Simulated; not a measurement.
**Be: response to strain**

Aim: deform Be (equal xx and yy strain of -3 %) and compute stress, forces and field gradients with LAPW, PAW and all-electron datasets made for the crystal.

Method: DFT PBE, scalar-relativistic.

## Step 1: The structure to begin with

It takes space group P4_2/mnm (No. 136, tetragonal). The conventional cell has a = 3.747 Å, b = 3.747 Å, c = 2.281 Å, α = 90.00°, β = 90.00°, γ = 90.00°. Be (site symmetry m2m) is surrounded by 11 Be at 2.15 to 2.28 Å.

Coordinates:

```cif
data_structure
_symmetry_space_group_name_H-M 'P4_2/mnm'
_symmetry_Int_Tables_number 136
_cell_length_a 3.7468
_cell_length_b 3.7468
_cell_length_c 2.2813
_cell_angle_alpha 90.000
_cell_angle_beta 90.000
_cell_angle_gamma 90.000
_cell_volume 32.03
loop_
_atom_site_label
_atom_site_type_symbol
_atom_site_symmetry_multiplicity
_atom_site_Wyckoff_symbol
_atom_site_fract_x
_atom_site_fract_y
_atom_site_fract_z
_atom_site_occupancy
Be1 Be 4 f 0.29741 0.29741 0.00000 1
```

The file gives the conventional cell by its symmetry; the runs use the cell typed in the input.

Atoms are numbered in the order of the input: Be1, Be2, Be3, Be4.

## Step 2: The deformed structure

Space group P4_2/mnm before, P4_2/mnm after.

## Step 3: LAPW, all electrons

Contents of input.yaml:

```yaml
crystal:
  lattice:
    - [3.63440958, 0.0, 0.0]
    - [0.0, 3.63440958, 0.0]
    - [0.0, 0.0, 2.28128]
  atoms:
    - { symbol: Be, position: [0.297408, 0.297408, 0.0] }
    - { symbol: Be, position: [0.702592, 0.702592, 0.0] }
    - { symbol: Be, position: [0.202592, 0.797408, 0.5] }
    - { symbol: Be, position: [0.797408, 0.202592, 0.5] }
kpoints:
  mp_grid: { grid: [9, 9, 14] }
  band_path:
    path:
      - [0.0, 0.0, 0.0]
      - [0.0, 0.5, 0.0]
      - [0.5, 0.5, 0.0]
      - [0.0, 0.0, 0.0]
      - [0.0, 0.0, 0.5]
      - [0.0, 0.5, 0.5]
      - [0.5, 0.5, 0.5]
      - [0.0, 0.0, 0.5]
      - [0.0, 0.5, 0.0]
    npoints: 5
scf:
  occupations: { method: fermi_dirac, width: 0.05 }
hamiltonian:
  xc: pbe
  pseudopotentials: { kind: all_electron, lapw: { basis_error: 0.001 } }
output:
  forces: true
  stress: true
  eigenvalues: true
```

Started as:

```console
dft run input.yaml --threads 1 --pin off --max-ram 6144MiB --backend cpu --events-out ev --progress --plain --runs-dir out
```

Standard output, shortened:

```text
LAPW: plane waves up to 6.759 Å⁻¹, error target 1.0e-3 eV per atom; small_component_spin mean_spin; Be in spheres of 1.041 Å, 4 of its electrons in bands, Dirac shells []
[...]
Pseudopotentials: kind: all_electron
Pseudopotential: Be, LAPW, valence charge 4, Koelling and Harmon's equation, gaussian nucleus
Functional definition: PBE
[...]
Crystal: 4 atoms, lattice volume = 30.133 Å³
Basis set: ecut = 174.07274985302396 eV, 161 PW (Γ), exchange–correlation at level 2
Bands: 12, of which v1, the nominal top of the filled ones, is band 8 counted from 1 (7 counted from 0)
Symmetry: 16 space group operations
Space group: P42/mnm (ITA 136), of the structure as read, at distance tolerance 3.1e-5 Å
k-points: 120 of 1134
[...]
SCF iter   1: F=—  HF=-1607.420170 eV  |F-HF|=—  |Δ(HF+E_count)|=         —  Δρ=1.61e-2  dr2=7.61e-2  ethr=4.76e-4  ⟨swp⟩=2.6  Hψ=13233  notcnv=0
[...]
the basis was enlarged: its passes take 84.0 KiB over the memory plan, 1 of 1 planned eigensolver slots
SCF iter   5: F=-1607.375569 eV  HF=-1607.375569 eV  |F-HF|=6.32e-10  |Δ(HF+E_count)|=   6.14e-8  Δρ=1.95e-6  dr2=6.49e-10  ethr=1.18e-8  ⟨swp⟩=2.0  Hψ=3374  notcnv=0
[...]
NSCF: frozen V_eff on 41 k-points
SCF converged after 5 iterations
Free energy (F): -1607.375569 eV
[...]
E sigma→0 (E₀):  -1607.374166 eV
Entropy (-TS):   -0.002806 eV (-0.701 meV/atom)
Fermi energy:    8.982247 eV
[...]
--- Forces (eV/Å), atoms counted from 1 ---
  atom   1  Be    -0.11912346    -0.11912346    -0.00000000
  atom   2  Be     0.11912346     0.11912346     0.00000000
  atom   3  Be     0.11912346    -0.11912346     0.00000000
  atom   4  Be    -0.11912346     0.11912346    -0.00000000
[...]
--- Stress (GPa, compression-positive) ---
       10.178613      -0.000000       0.000000
       -0.000000      10.178613       0.000000
        0.000000       0.000000       3.187047
  P = ⅓ Tr σ = 7.8481 GPa (78.481 kbar)
--- Band table (eV; the first three rows and the last of 120) ---
  k-point 0: bands = ["-90.8583", "-90.8251", "-90.8251", "-90.8130", "-2.5159", "3.9225", "4.4859", "8.2545", "8.2545", "14.4709", "14.4709", "16.8994"]
[...]
```

Run time: 4.3 s. Hardware: 1 thread of Intel Xeon 6975P-C (Granite Rapids), shared host; peak memory 0.31 GiB.

Read from it: pressure 7.85 GPa; no gap; largest force 0.168 eV/Å.

## Step 4: Frozen-core PAW

Contents of input.yaml:

```yaml
crystal:
  lattice:
    - [3.63440958, 0.0, 0.0]
    - [0.0, 3.63440958, 0.0]
    - [0.0, 0.0, 2.28128]
  atoms:
    - { symbol: Be, position: [0.297408, 0.297408, 0.0] }
    - { symbol: Be, position: [0.702592, 0.702592, 0.0] }
    - { symbol: Be, position: [0.202592, 0.797408, 0.5] }
    - { symbol: Be, position: [0.797408, 0.202592, 0.5] }
kpoints:
  mp_grid: { grid: [9, 9, 14] }
scf:
  occupations: { method: fermi_dirac, width: 0.05 }
hamiltonian:
  xc: pbe
  pseudopotentials: { kind: paw }
output:
  forces: true
  stress: true
  eigenvalues: true
  efg: { contact_densities: true }
```

Started as:

```console
dft run input.yaml --threads 1 --pin off --max-ram 6144MiB --backend cpu --events-out ev --progress --plain --runs-dir out
```

Standard output, shortened:

```text
[...]
Pseudopotentials: kind: paw
Pseudopotential: Be, paw, valence charge 2, recommended cutoff 420 eV (normal)
[... 1 set-up line as earlier in the session ...]
[...]
Crystal: 4 atoms, lattice volume = 30.133 Å³
Basis set: ecut = 420 eV, 599 PW (Γ), exchange–correlation on 50×50×32 points (8 copies of the dense FFT grid, shifted against one another)
Bands: 8, of which v1, the nominal top of the filled ones, is band 4 counted from 1 (3 counted from 0)
[... 2 set-up lines as earlier in the session ...]
k-points: 120 of 1134
[...]
SCF iter   1: F=—  HF=-370.783156 eV  |F-HF|=—  |Δ(HF+E_count)|=         —  Δρ=1.71e-3  dr2=5.57e-4  ethr=1.77e-3  ⟨swp⟩=5.7  Hψ=7020  notcnv=0
[...]
       10.223082      -0.000000       0.000000
       -0.000000      10.223082       0.000000
        0.000000       0.000000       3.232874
  P = ⅓ Tr σ = 7.8930 GPa (78.930 kbar)
--- PAW observables at the nuclei: V_zz in 10²¹ V/m², potentials from the cell's mean, atoms counted from 1 ---
  atom   1  Be V_zz =    +0.128856   η = 0.8823   by run symmetry: allowed
            electrostatic potential = -243.296217 V   contact ρ = 238.625429 e/Å³
  atom   2  Be V_zz =    +0.128856   η = 0.8823   by run symmetry: allowed
            electrostatic potential = -243.296217 V   contact ρ = 238.625429 e/Å³
  atom   3  Be V_zz =    +0.128856   η = 0.8823   by run symmetry: allowed
            electrostatic potential = -243.296217 V   contact ρ = 238.625429 e/Å³
  atom   4  Be V_zz =    +0.128856   η = 0.8823   by run symmetry: allowed
            electrostatic potential = -243.296217 V   contact ρ = 238.625429 e/Å³
--- Band table (eV; the first three rows and the last of 120) ---
  k-point 0: bands = ["-3.0302", "3.4093", "3.9722", "7.7408", "7.7408", "13.9537", "13.9537", "16.3830"]
[...]
```

Run time: 1.4 s. Hardware: 1 thread of Intel Xeon 6975P-C (Granite Rapids), shared host; peak memory 0.37 GiB.

Read from it: pressure 7.89 GPa; no gap; largest force 0.168 eV/Å; Vzz Be1 0.13 (η = 0.88) (10²¹ V/m²).

## Step 5: All-electron PAW on datasets made for the crystal

input.yaml, as its differences from that of step 4:

```diff
@@ -16,3 +16,3 @@
   xc: pbe
-  pseudopotentials: { kind: paw }
+  pseudopotentials: { kind: all_electron, datasets: crystal }
 output:
```

Started as:

```console
dft run input.yaml --threads 1 --pin off --max-ram 6144MiB --backend cpu --events-out ev --progress --plain --runs-dir out
```

Standard output, shortened:

```text
[...]
band count auto-derived: 9 (N_el = 8.0; filled up to band 4; 8 by the electrons, moments and atoms)
[...]
[... 1 set-up line as earlier in the session ...]
Pseudopotential: Be, paw, valence charge 2, recommended cutoff 240 eV (normal), Koelling and Harmon's equation, gaussian nucleus
[... 1 set-up line as earlier in the session ...]
[...]
Crystal: 4 atoms, lattice volume = 30.133 Å³
Basis set: ecut = 240 eV, 265 PW (Γ), exchange–correlation on 40×40×24 points (8 copies of the dense FFT grid, shifted against one another)
Bands: 9, of which v1, the nominal top of the filled ones, is band 4 counted from 1 (3 counted from 0)
[... 2 set-up lines as earlier in the session ...]
k-points: 120 of 1134
[...]
SCF iter   1: F=—  HF=-1606.837892 eV  |F-HF|=—  |Δ(HF+E_count)|=         —  Δρ=2.57e-2  dr2=1.14e-1  ethr=1.41e-3  ⟨swp⟩=3.9  Hψ=7365  notcnv=1
[...]
       10.171998      -0.000000       0.000000
       -0.000000      10.171998       0.000000
        0.000000       0.000000       3.177227
  P = ⅓ Tr σ = 7.8404 GPa (78.404 kbar)
--- PAW observables at the nuclei: V_zz in 10²¹ V/m², potentials from the cell's mean, atoms counted from 1 ---
  atom   1  Be V_zz =    +0.132321   η = 0.8835   by run symmetry: allowed
            electrostatic potential = -243.271767 V   contact ρ = 238.657172 e/Å³
  atom   2  Be V_zz =    +0.132321   η = 0.8835   by run symmetry: allowed
            electrostatic potential = -243.271767 V   contact ρ = 238.657172 e/Å³
  atom   3  Be V_zz =    +0.132321   η = 0.8835   by run symmetry: allowed
            electrostatic potential = -243.271767 V   contact ρ = 238.657172 e/Å³
  atom   4  Be V_zz =    +0.132321   η = 0.8835   by run symmetry: allowed
            electrostatic potential = -243.271767 V   contact ρ = 238.657172 e/Å³
--- Band table (eV; the first three rows and the last of 120) ---
  k-point 0: bands = ["-2.5160", "3.9224", "4.4856", "8.2544", "8.2544", "14.4705", "14.4705"]
[...]
```

It took 3.2 s on 1 thread of Intel Xeon 6975P-C (Granite Rapids), shared host; peak memory 0.36 GiB.

In short: pressure 7.84 GPa; no gap; largest force 0.168 eV/Å; Vzz Be1 0.13 (η = 0.88) (10²¹ V/m²).

## Step 6: Side by side

Stress (GPa, compression positive):

| method | xx | yy | zz | yz | xz | xy |
| --- | --- | --- | --- | --- | --- | --- |
| LAPW | 10.18 | 10.18 | 3.19 | 0.00 | 0.00 | 0.00 |
| PAW | 10.22 | 10.22 | 3.23 | 0.00 | 0.00 | 0.00 |
| crystal datasets | 10.17 | 10.17 | 3.18 | 0.00 | 0.00 | 0.00 |

Forces (eV/Å):

| atom | LAPW x | LAPW y | LAPW z | PAW x | PAW y | PAW z | crystal datasets x | crystal datasets y | crystal datasets z |
| --- | --- | --- | --- | --- | --- | --- | --- | --- | --- |
| Be1 | -0.119 | -0.119 | 0.000 | -0.119 | -0.119 | 0.000 | -0.119 | -0.119 | 0.000 |
| Be2 | 0.119 | 0.119 | 0.000 | 0.119 | 0.119 | 0.000 | 0.119 | 0.119 | 0.000 |
| Be3 | 0.119 | -0.119 | 0.000 | 0.119 | -0.119 | 0.000 | 0.119 | -0.119 | 0.000 |
| Be4 | -0.119 | 0.119 | 0.000 | -0.119 | 0.119 | 0.000 | -0.119 | 0.119 | 0.000 |

```
          method  pressure (GPa)  largest force (eV/Å)  Vzz Be1 (10²¹ V/m²)  SCF cycles, all passes
            LAPW            7.85                 0.168                    –                       5
             PAW            7.89                 0.168                 0.13                       6
crystal datasets            7.84                 0.168                 0.13                       5
```

## Step 7: Summary of results

| quantity | value |
| --- | --- |
| pressure | LAPW 7.85, PAW 7.89, crystal datasets 7.84 GPa |
| largest shear or deviatoric stress (LAPW) | 4.66 GPa |

**Reading.** The largest part of the stress beyond the pressure is 4.66 GPa in size, in the zz component; the atoms are carried along and not relaxed. No run of the undeformed cell stands beside it, so the pressure holds what the given cell had before the change. PAW: stress within 0.05 GPa of LAPW, forces within 1 meV/Å. Crystal datasets: stress within 0.01 GPa of LAPW, forces within 1 meV/Å.
